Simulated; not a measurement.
# Na3IrN6O12: checks on the settings of a gradient run

Aim: follow the field gradients at the nuclei of Na3IrN6O12 through further changes. The cell is a COD entry. Its positions were relaxed in an earlier run. Planned: a check of width with algorithm with grid; a check of shift with total_charge.

Method: DFT, PBE, plane-wave PAW, default files, scalar-relativistic, as far as a step names no other.

### Step 1. The starting structure

It takes space group R-3m (No. 166, trigonal). The conventional cell has a = 7.967 Å, b = 7.967 Å, c = 14.812 Å, α = 90.00°, β = 90.00°, γ = 120.00°. Na (site symmetry -3m) has 12 O at 2.60 to 2.88 Å as nearest neighbours. Na (site symmetry 3m) is surrounded by 6 O at 2.33 to 2.35 Å. Ir (site symmetry -3m) is surrounded by 6 N at 2.08 Å. N (site symmetry m) is surrounded by 2 O at 1.24 to 1.25 Å. O (site symmetry m) is surrounded by 1 N at 1.24 Å. Around O (site symmetry m) lie 1 N at 1.25 Å.

Coordinates:

```
Na Ir N O
1.0
     3.98351    2.29988    4.93738
    -3.98351    2.29988    4.93738
     0.00000   -4.59976    4.93738
Na Ir N O
3 1 6 12
Cartesian
  0.0000 0.0000 7.4061
  0.0000 0.0000 3.9444
  0.0000 0.0000 10.8677
  0.0000 0.0000 0.0000
  0.0000 -2.8643 6.0765
  2.4806 1.4322 6.0765
  -2.4806 1.4322 6.0765
  0.0000 2.8643 8.7357
  2.4806 -1.4322 8.7357
  -2.4806 -1.4322 8.7357
  0.0000 -2.8811 7.3142
  2.4951 1.4406 7.3142
  -2.4951 1.4406 7.3142
  0.0000 2.8811 7.4979
  2.4951 -1.4406 7.4979
  -2.4951 -1.4406 7.4979
  0.0000 -1.7639 5.4905
  1.5276 0.8819 5.4905
  -1.5276 0.8819 5.4905
  0.0000 1.7639 9.3217
  1.5276 -0.8819 9.3217
  -1.5276 -0.8819 9.3217
```

The earlier run gave: gap on the mesh 2.70 eV, largest force 0.010 eV/Å, pressure 1.9 GPa.

Like atoms gathered into sites:

```tsv
site	atoms	first shell	V_zz (10²¹ V/m²)	η	C_Q (MHz)
Na1	1	12 O at 2.60–2.88 Å	-0.27	0.00	-0.673 (²³Na)
Na2	2, 3	6 O at 2.33–2.35 Å	-0.81	0.00	-2.05 (²³Na)
Ir	4	6 N at 2.08 Å	-2.56	0.00	-46.5 (¹⁹³Ir)
N	5, 6, 7, 8, …	2 O at 1.24–1.25 Å, 1 Ir at 2.08 Å; also 6 O at 3.00–3.24 Å, 2 Na at 3.16–3.30 Å	-5.90	0.02	-2.92 (¹⁴N)
O11	11, 12, 13, 14, …	1 N at 1.24 Å; also 2 Na at 2.33–2.88 Å, 1 Ir at 2.93 Å	-19.99	0.64	12.4 (¹⁷O)
O17	17, 18, 19, 20, …	1 N at 1.25 Å; also 2 Na at 2.35–2.60 Å, 1 Ir at 2.89 Å	-19.78	0.74	12.2 (¹⁷O)
```

C_Q = eQV_zz/h, which is 24.18 MHz for Q = 1 b and V_zz = 10²¹ V/m²; η = (V_xx − V_yy)/V_zz. Q values from Pyykkö, Mol. Phys. 116, 1328 (2018).

### Step 2. Trying other settings (scf.occupations.width = 0.1, scf.algorithm = density_mixing, kpoints.mp_grid.grid = [2, 2, 2])

input.yaml reads:

```yaml
crystal:
  lattice:
    - [3.9835060103, 2.2998782673, 4.9373822843]
    - [-3.9835060103, 2.2998782673, 4.9373822843]
    - [0.0, -4.5997565347, 4.9373822843]
  atoms:
    - { symbol: Na, position: [0.5, 0.5, 0.5] }
    - { symbol: Na, position: [0.266296157, 0.266296157, 0.266296157] }
    - { symbol: Na, position: [0.733703843, 0.733703843, 0.733703843] }
    - { symbol: Ir, position: [0.0, 0.0, 0.0] }
    - { symbol: "N", position: [0.2026660752, 0.2026660752, 0.825376008] }
    - { symbol: "N", position: [0.825376008, 0.2026660752, 0.2026660752] }
    - { symbol: "N", position: [0.2026660752, 0.825376008, 0.2026660752] }
    - { symbol: "N", position: [0.7973339248, 0.7973339248, 0.174623992] }
    - { symbol: "N", position: [0.7973339248, 0.174623992, 0.7973339248] }
    - { symbol: "N", position: [0.174623992, 0.7973339248, 0.7973339248] }
    - { symbol: O, position: [0.2850100344, 0.2850100344, 0.911378617] }
    - { symbol: O, position: [0.911378617, 0.2850100344, 0.2850100344] }
    - { symbol: O, position: [0.2850100344, 0.911378617, 0.2850100344] }
    - { symbol: O, position: [0.7149899656, 0.7149899656, 0.088621383] }
    - { symbol: O, position: [0.7149899656, 0.088621383, 0.7149899656] }
    - { symbol: O, position: [0.088621383, 0.7149899656, 0.7149899656] }
    - { symbol: O, position: [0.2428512117, 0.2428512117, 0.6263231249] }
    - { symbol: O, position: [0.6263231249, 0.2428512117, 0.2428512117] }
    - { symbol: O, position: [0.2428512117, 0.6263231249, 0.2428512117] }
    - { symbol: O, position: [0.7571487883, 0.7571487883, 0.3736768751] }
    - { symbol: O, position: [0.7571487883, 0.3736768751, 0.7571487883] }
    - { symbol: O, position: [0.3736768751, 0.7571487883, 0.7571487883] }
kpoints:
  mp_grid: { grid: [2, 2, 2] }
scf:
  occupations: { method: fermi_dirac, width: 0.1 }
  algorithm: density_mixing
hamiltonian:
  xc: pbe
  pseudopotentials: { kind: paw }
output:
  forces: true
  stress: true
  populations: true
  efg:
    quadrupole_moments_barn: { Na: 0.104, Ir: 0.751, "N": 0.02044, O: -0.02558 }
    contact_densities: true
```

Started as:

```
$ dft run input.yaml --threads 1 --pin off --max-ram 3072MiB --backend cpu --events-out ev --progress --plain --runs-dir out
```

Standard output:

```text
Warning: RAYON_NUM_THREADS=1 ignored (pool sized by the plan → 1); use --threads N
Ir: output.efg is read without spin–orbit coupling, which moves field gradients at and beside such atoms by some per cent and up to a factor of two; PAW files take it under magnetization.noncollinear and magnetization.spin_orbit
Engine: dft, x86_64-unknown-linux-gnu
Pseudopotentials: kind: paw
Pseudopotential: Na, paw, valence charge 9, recommended cutoff 420 eV (normal), Na.paw
Pseudopotential: Ir, paw, valence charge 17, recommended cutoff 420 eV (normal), Ir.paw
Pseudopotential: N, paw, valence charge 5, recommended cutoff 420 eV (normal), N.paw
Pseudopotential: O, paw, valence charge 6, recommended cutoff 420 eV (normal), O.paw
Functional definition: PBE
  parameter kappa = 0.804
  parameter beta = 0.06672455060314922
  exchange = pbe_x(kappa = kappa, mu = beta*pi^2/3)
  correlation = pbe_c(beta = beta)
Crystal: 22 atoms, lattice volume = 271.405 Å³
Basis set: ecut = 420 eV, 5261 PW (Γ), exchange–correlation on 96×96×96 points (8 copies of the dense FFT grid, shifted against one another)
Bands: 95, of which v1, the nominal top of the filled ones, is band 73 counted from 1 (72 counted from 0)
Symmetry: 12 space group operations
Space group: R-3m (ITA 166), of the structure as read, at distance tolerance 6.5e-5 Å
k-points: 4 of 8
Non-local potential: Na, projectors of the file, l = 0: 3, l = 1: 2, l = 2: 1
Non-local potential: Ir, projectors of the file, l = 0: 3, l = 1: 2, l = 2: 2, l = 3: 1
Non-local potential: N, projectors of the file, l = 0: 2, l = 1: 2, l = 2: 1
Non-local potential: O, projectors of the file, l = 0: 2, l = 1: 2, l = 2: 1
PAW form: soft (Blöchl's): semilocal exchange-correlation on the pseudo side does not see the compensation charge
PAW one-centre angular grid: Na, 110 points (default); XC on 64 Gauss nodes
PAW one-centre angular grid: Ir, 590 points (default); XC on 64 Gauss nodes
PAW one-centre angular grid: N, 110 points (default); XC on 64 Gauss nodes
PAW one-centre angular grid: O, 110 points (default); XC on 64 Gauss nodes
Initial density: superposition of atomic densities (neutral atoms: chi_scale 0, normalization atom), corrected by the library's trained network
Initial wavefunctions: pseudopotential atomic-orbital guess
Functional: x = pbe(κ = 0.804, μ = 0.2195149727645171), c = pbe(β = 0.06672455060314922)
SCF iter   1: F=—  HF=-25493.854880 eV  |F-HF|=—  |Δ(HF+E_count)|=         —  Δρ=6.20e-3  dr2=1.10e-1  ethr=1.77e-3  ⟨swp⟩=6.0  Hψ=1548  notcnv=0  defer=15
preconditioner: auto → Resta (q_TF=auto, 2.460 Å⁻¹)  ε∞=3.1  [insulator: Δε(μ)=2.621 eV  Ē_g=17.703 eV  σ=0.100 eV  W_gap=1.00  n_scr=68 (ndim 8)  ℏωp=25.9 eV  f_vac=0.161  D(μ)=0.00/eV (n_scr^D=0)  ε∞_Penn≈3.1]
SCF iter   2: F=—  HF=-25493.848728 eV  |F-HF|=—  |Δ(HF+E_count)|=   6.15e-3  Δρ=3.86e-3  dr2=3.61e-2  ethr=7.57e-5  ⟨swp⟩=2.0  Hψ=614  notcnv=0  defer=22
SCF iter   3: F=—  HF=-25493.845326 eV  |F-HF|=—  |Δ(HF+E_count)|=   3.40e-3  Δρ=1.80e-3  dr2=4.51e-3  ethr=2.48e-5  ⟨swp⟩=2.0  Hψ=604  notcnv=0  defer=22
SCF iter   4: F=—  HF=-25493.846775 eV  |F-HF|=—  |Δ(HF+E_count)|=   1.45e-3  Δρ=7.51e-4  dr2=1.29e-3  ethr=3.09e-6  ⟨swp⟩=2.0  Hψ=504  notcnv=0  defer=22
SCF iter   5: F=—  HF=-25493.846627 eV  |F-HF|=—  |Δ(HF+E_count)|=   1.49e-4  Δρ=1.85e-4  dr2=1.09e-4  ethr=8.85e-7  ⟨swp⟩=2.0  Hψ=546  notcnv=0  defer=22
SCF iter   6: F=—  HF=-25493.846654 eV  |F-HF|=—  |Δ(HF+E_count)|=   2.75e-5  Δρ=1.69e-4  dr2=8.09e-5  ethr=7.45e-8  ⟨swp⟩=2.0  Hψ=541  notcnv=0  defer=22
SCF iter   7: F=—  HF=-25493.846391 eV  |F-HF|=—  |Δ(HF+E_count)|=   2.63e-4  Δρ=3.10e-5  dr2=2.03e-6  ethr=5.54e-8  ⟨swp⟩=2.0  Hψ=496  notcnv=0  defer=22
SCF iter   8: F=—  HF=-25493.846392 eV  |F-HF|=—  |Δ(HF+E_count)|=   1.07e-6  Δρ=1.06e-5  dr2=2.29e-7  ethr=1.39e-9  ⟨swp⟩=2.0  Hψ=546  notcnv=0  defer=22
SCF iter   9: F=-25493.846392 eV  HF=-25493.846392 eV  |F-HF|=9.27e-9  |Δ(HF+E_count)|=   1.96e-7  Δρ=2.04e-6  dr2=9.96e-9  ethr=6.85e-11  ⟨swp⟩=12.2  Hψ=1658  notcnv=0
SCF 1 converged in 9 iterations: F = -25493.846392 eV  dr2 = 9.96e-9
SCF converged after 9 iterations
Free energy (F): -25493.846392 eV
Harris-Foulkes:  -25493.846392 eV  (|F-HF|=9.27e-9)
Internal energy: -25493.846381 eV  (E = F + TS)
E sigma→0 (E₀):  -25493.846387 eV
Entropy (-TS):   -0.000011 eV (-0.000 meV/atom)
Fermi energy:    4.493926 eV
--- Per-component energies (eV) ---
  E_band       = -1642.654038
  E_kinetic    = 3858.142874
  E_local      = -13639.259088  (includes V_loc(G=0)·N_el)
  E_nonlocal   = 1273.442803
  E_hartree    = 4884.946223
  E_xc         = -1612.369947
  E_vxc        = -2013.074299  (∫ρ·V_xc dr)
  E_paw        = -12670.915463  (= ΣΔE_a)
  E_vpaw       = -891.830107  (= ΣTr[D̂ρ^β])
  E_aug_tail   = 0.030202  (compensation charges beyond the density's cutoff)
  E_ewald      = -7587.863985
  E_smearing   = -0.000011  (= −TS)
  E_closure    = 0.000000  (closes the sum)
  Σ components = -25493.846392   (vs F -25493.846392, Δ=0.00e0)
--- Forces (eV/Å), atoms counted from 1 ---
  atom   1  Na     0.00000000     0.00000000     0.00000000
  atom   2  Na     0.00000000    -0.00000000     0.00268758
  atom   3  Na    -0.00000000     0.00000000    -0.00268758
  atom   4  Ir     0.00000000     0.00000000     0.00000000
  atom   5  N      0.00000000    -0.00601397    -0.00117180
  atom   6  N      0.00520825     0.00300699    -0.00117180
  atom   7  N     -0.00520825     0.00300699    -0.00117180
  atom   8  N      0.00000000     0.00601397     0.00117180
  atom   9  N      0.00520825    -0.00300699     0.00117180
  atom  10  N     -0.00520825    -0.00300699     0.00117180
  atom  11  O     -0.00000000     0.00042273     0.00164282
  atom  12  O     -0.00036610    -0.00021137     0.00164282
  atom  13  O      0.00036610    -0.00021137     0.00164282
  atom  14  O      0.00000000    -0.00042273    -0.00164282
  atom  15  O     -0.00036610     0.00021137    -0.00164282
  atom  16  O      0.00036610     0.00021137    -0.00164282
  atom  17  O      0.00000000     0.01123467    -0.00433618
  atom  18  O     -0.00972951    -0.00561734    -0.00433618
  atom  19  O      0.00972951    -0.00561734    -0.00433618
  atom  20  O      0.00000000    -0.01123467     0.00433618
  atom  21  O     -0.00972951     0.00561734     0.00433618
  atom  22  O      0.00972951     0.00561734     0.00433618
  max |Σ_I F_I| component: 6.07e-18 eV/Å
--- Stress (GPa, compression-positive) ---
        1.838293      -0.000000       0.000000
        0.000000       1.838293      -0.000000
        0.000000      -0.000000       1.838608
  P = ⅓ Tr σ = 1.8384 GPa (18.384 kbar)
--- PAW observables at the nuclei: V_zz in 10²¹ V/m², potentials from the cell's mean, atoms counted from 1 ---
  atom   1  Na V_zz =    -0.269185   η = 0.0000   by run symmetry: allowed   C_q = -0.6769 MHz
            electrostatic potential = -977.211570 V   contact ρ = 5903.936727 e/Å³
  atom   2  Na V_zz =    -0.813211   η = 0.0000   by run symmetry: allowed   C_q = -2.0450 MHz
            electrostatic potential = -977.272903 V   contact ρ = 5903.940931 e/Å³
  atom   3  Na V_zz =    -0.813211   η = 0.0000   by run symmetry: allowed   C_q = -2.0450 MHz
            electrostatic potential = -977.272903 V   contact ρ = 5903.940931 e/Å³
  atom   4  Ir V_zz =    -2.519855   η = 0.0000   by run symmetry: allowed   C_q = -45.7583 MHz
            electrostatic potential = -15771.123499 V   contact ρ = 11166033.822705 e/Å³
  atom   5  N  V_zz =    -5.896937   η = 0.0229   by run symmetry: allowed   C_q = -2.9145 MHz
            electrostatic potential = -505.146308 V   contact ρ = 1415.195214 e/Å³
  atom   6  N  V_zz =    -5.896937   η = 0.0229   by run symmetry: allowed   C_q = -2.9145 MHz
            electrostatic potential = -505.146308 V   contact ρ = 1415.195215 e/Å³
  atom   7  N  V_zz =    -5.896937   η = 0.0229   by run symmetry: allowed   C_q = -2.9145 MHz
            electrostatic potential = -505.146308 V   contact ρ = 1415.195215 e/Å³
  atom   8  N  V_zz =    -5.896937   η = 0.0229   by run symmetry: allowed   C_q = -2.9145 MHz
            electrostatic potential = -505.146308 V   contact ρ = 1415.195214 e/Å³
  atom   9  N  V_zz =    -5.896937   η = 0.0229   by run symmetry: allowed   C_q = -2.9145 MHz
            electrostatic potential = -505.146308 V   contact ρ = 1415.195215 e/Å³
  atom  10  N  V_zz =    -5.896937   η = 0.0229   by run symmetry: allowed   C_q = -2.9145 MHz
            electrostatic potential = -505.146308 V   contact ρ = 1415.195215 e/Å³
  atom  11  O  V_zz =   -19.986282   η = 0.6432   by run symmetry: allowed   C_q = +12.3619 MHz
            electrostatic potential = -617.778594 V   contact ρ = 2159.874137 e/Å³
  atom  12  O  V_zz =   -19.986282   η = 0.6432   by run symmetry: allowed   C_q = +12.3619 MHz
            electrostatic potential = -617.778594 V   contact ρ = 2159.874137 e/Å³
  atom  13  O  V_zz =   -19.986282   η = 0.6432   by run symmetry: allowed   C_q = +12.3619 MHz
            electrostatic potential = -617.778594 V   contact ρ = 2159.874137 e/Å³
  atom  14  O  V_zz =   -19.986282   η = 0.6432   by run symmetry: allowed   C_q = +12.3619 MHz
            electrostatic potential = -617.778594 V   contact ρ = 2159.874137 e/Å³
  atom  15  O  V_zz =   -19.986282   η = 0.6432   by run symmetry: allowed   C_q = +12.3619 MHz
            electrostatic potential = -617.778594 V   contact ρ = 2159.874137 e/Å³
  atom  16  O  V_zz =   -19.986282   η = 0.6432   by run symmetry: allowed   C_q = +12.3619 MHz
            electrostatic potential = -617.778594 V   contact ρ = 2159.874137 e/Å³
  atom  17  O  V_zz =   -19.781280   η = 0.7380   by run symmetry: allowed   C_q = +12.2351 MHz
            electrostatic potential = -617.816764 V   contact ρ = 2159.422978 e/Å³
  atom  18  O  V_zz =   -19.781280   η = 0.7380   by run symmetry: allowed   C_q = +12.2351 MHz
            electrostatic potential = -617.816764 V   contact ρ = 2159.422978 e/Å³
  atom  19  O  V_zz =   -19.781280   η = 0.7380   by run symmetry: allowed   C_q = +12.2351 MHz
            electrostatic potential = -617.816764 V   contact ρ = 2159.422978 e/Å³
  atom  20  O  V_zz =   -19.781280   η = 0.7380   by run symmetry: allowed   C_q = +12.2351 MHz
            electrostatic potential = -617.816764 V   contact ρ = 2159.422978 e/Å³
  atom  21  O  V_zz =   -19.781280   η = 0.7380   by run symmetry: allowed   C_q = +12.2351 MHz
            electrostatic potential = -617.816764 V   contact ρ = 2159.422978 e/Å³
  atom  22  O  V_zz =   -19.781280   η = 0.7380   by run symmetry: allowed   C_q = +12.2351 MHz
            electrostatic potential = -617.816764 V   contact ρ = 2159.422978 e/Å³
--- Band table (eV) ---
  k-point 0: bands = ["-88.3435", "-45.9705", "-45.9705", "-45.9413", "-45.3084", "-45.3084", "-45.1569", "-21.4168", "-21.2462", "-21.2462", "-21.1649", "-21.1649", "-21.1568", "-17.9654", "-17.9576", "-17.9430", "-17.9430", "-17.9424", "-17.9424", "-17.8559", "-17.8559", "-17.8453", "-16.8563", "-16.7485", "-16.7485", "-16.7091", "-16.6918", "-16.6918", "-8.0898", "-7.2524", "-7.2524", "-6.9973", "-6.9008", "-6.9008", "-5.0469", "-4.1897", "-4.1897", "-3.9981", "-3.9981", "-3.8977", "-3.8977", "-3.8447", "-3.7984", "-3.6557", "-3.6138", "-3.4930", "-3.4930", "-3.4911", "-3.4911", "-2.8677", "-2.8677", "-2.6556", "0.8092", "0.9430", "0.9430", "1.3142", "1.3607", "1.3607", "1.4560", "1.4560", "1.4876", "1.7092", "1.7092", "1.8231", "2.0479", "2.3158", "2.3158", "2.6195", "2.6195", "2.7699", "2.7699", "2.8160", "2.8676", "6.0011", "6.0011", "6.2128", "6.5359", "6.5359", "6.6115", "7.7137", "7.7137", "9.7582", "11.6203", "11.9230", "12.4956", "12.8960", "12.9741", "12.9741", "14.1171", "14.1171", "14.1304", "14.1304", "14.3418", "14.3954", "14.3954"]
  k-point 1: bands = ["-88.3435", "-45.9705", "-45.9705", "-45.9413", "-45.3084", "-45.3084", "-45.1569", "-21.3844", "-21.2767", "-21.2117", "-21.2006", "-21.1741", "-21.1611", "-17.9606", "-17.9464", "-17.9435", "-17.9418", "-17.9024", "-17.9000", "-17.8572", "-17.8559", "-17.8495", "-16.8667", "-16.7980", "-16.7379", "-16.7322", "-16.7094", "-16.7003", "-7.9088", "-7.3447", "-7.3422", "-7.1631", "-6.8162", "-6.7903", "-4.9012", "-4.2524", "-4.2091", "-4.1624", "-3.9816", "-3.9089", "-3.9067", "-3.8202", "-3.8150", "-3.6360", "-3.5856", "-3.5643", "-3.4833", "-3.4817", "-3.2784", "-3.0045", "-2.8226", "-2.7858", "0.9018", "1.0996", "1.1615", "1.1617", "1.1740", "1.2525", "1.3871", "1.5997", "1.6084", "1.7102", "1.8129", "1.8709", "2.0387", "2.1611", "2.2741", "2.3597", "2.5713", "2.6226", "2.8734", "2.9078", "3.1803", "5.8238", "5.9787", "6.2056", "6.3974", "6.6001", "6.7385", "7.6003", "7.6234", "10.8307", "10.8371", "12.1811", "12.4278", "12.6520", "12.7297", "13.2917", "13.3595", "13.5230", "13.5406", "14.0763", "14.6050", "14.8651", "14.9592"]
  k-point 2: bands = ["-88.3435", "-45.9705", "-45.9705", "-45.9413", "-45.3084", "-45.3084", "-45.1569", "-21.3567", "-21.2536", "-21.2276", "-21.2262", "-21.1875", "-21.1690", "-17.9496", "-17.9452", "-17.9066", "-17.9066", "-17.8965", "-17.8932", "-17.8582", "-17.8563", "-17.8521", "-16.8952", "-16.7882", "-16.7821", "-16.7357", "-16.7210", "-16.7193", "-7.8457", "-7.4907", "-7.2648", "-6.9313", "-6.9070", "-6.8741", "-4.7914", "-4.3657", "-4.2436", "-4.1700", "-4.0692", "-4.0531", "-3.8180", "-3.7882", "-3.7640", "-3.7234", "-3.5726", "-3.4212", "-3.3798", "-3.3330", "-3.2943", "-3.0620", "-2.9305", "-2.8968", "0.7530", "0.8727", "1.0996", "1.2912", "1.3071", "1.3446", "1.3676", "1.4868", "1.5999", "1.7500", "1.8055", "1.9195", "2.2062", "2.2682", "2.3613", "2.4628", "2.5270", "2.6457", "2.8087", "2.8303", "3.1111", "5.9025", "5.9283", "6.2118", "6.3434", "6.5245", "6.8268", "7.3814", "7.7456", "10.9456", "11.7382", "11.9515", "12.0399", "12.3532", "12.4700", "12.5512", "13.3696", "13.8329", "13.9401", "14.0805", "14.4704", "14.6157", "14.8188"]
  k-point 3: bands = ["-88.3435", "-45.9705", "-45.9705", "-45.9413", "-45.3084", "-45.3084", "-45.1569", "-21.3325", "-21.2515", "-21.2165", "-21.2165", "-21.2071", "-21.2071", "-17.9068", "-17.9068", "-17.9064", "-17.9064", "-17.8897", "-17.8844", "-17.8606", "-17.8564", "-17.8564", "-16.9125", "-16.8260", "-16.7703", "-16.7703", "-16.7290", "-16.7290", "-7.8491", "-7.3600", "-7.3600", "-7.0483", "-6.7927", "-6.7927", "-4.7909", "-4.3070", "-4.3070", "-4.2026", "-4.2026", "-4.0908", "-4.0069", "-3.8088", "-3.8088", "-3.5293", "-3.3943", "-3.3943", "-3.2411", "-3.2257", "-3.2257", "-3.1477", "-3.0533", "-3.0533", "0.8454", "1.0470", "1.0470", "1.2457", "1.2457", "1.2522", "1.2522", "1.5805", "1.6268", "1.7199", "1.8416", "1.8416", "1.9816", "2.0776", "2.3869", "2.3869", "2.6695", "2.6695", "2.7963", "3.1983", "3.1983", "5.8083", "5.8083", "6.4737", "6.4910", "6.4910", "6.5271", "7.6861", "7.6861", "11.0559", "11.2489", "12.1051", "12.1611", "12.6041", "12.6041", "12.8179", "12.8179", "12.9654", "13.8935", "13.8935", "14.7586", "14.8449", "14.8449"]
--- Löwdin populations: 22 sites ---
  site symbol       q [e]
     0     Na      8.3173
     1     Na      8.2576
     2     Na      8.2576
     3     Ir     16.0572
     4      N      4.6142
     5      N      4.6142
     6      N      4.6142
     7      N      4.6142
     8      N      4.6142
     9      N      4.6142
    10      O      6.3397
    11      O      6.3397
    12      O      6.3397
    13      O      6.3397
    14      O      6.3397
    15      O      6.3397
    16      O      6.3791
    17      O      6.3791
    18      O      6.3791
    19      O      6.3791
    20      O      6.3791
    21      O      6.3791
  spilling = 0.007615 (of n_electrons = 146.000000)
```

It took 8.6 s on 1 thread of Intel Xeon Platinum 8488C (Sapphire Rapids), shared host; peak memory 0.68 GiB.

State: gap on the mesh 2.61 eV, largest force 0.012 eV/Å, pressure 1.8 GPa.

Beside the values of step 1 (V_zz in 10²¹ V/m²):

```tsv
site	atoms	V_zz, PBE relaxed	V_zz, new settings	η, PBE relaxed	η, new settings
Na1	1	-0.27	-0.27	0.00	0.00
Na2	2, 3	-0.81	-0.81	0.00	0.00
Ir	4	-2.56	-2.52	0.00	0.00
N	5, 6, 7, …	-5.90	-5.90	0.02	0.02
O11	11, 12, 13, …	-19.99	-19.99	0.64	0.64
O17	17, 18, 19, …	-19.78	-19.78	0.74	0.74
```

The sizes of the gradients above 0.15 moved by 0.1 % in the median, 1.6 % at the site that moves most (small gradients counted from 0.15; Ir, -2.561 to -2.520). The free energy stayed within 0.1 meV/atom. These settings are under the usual standard, though here the error is small.

(Continued in part 2 of 2.)
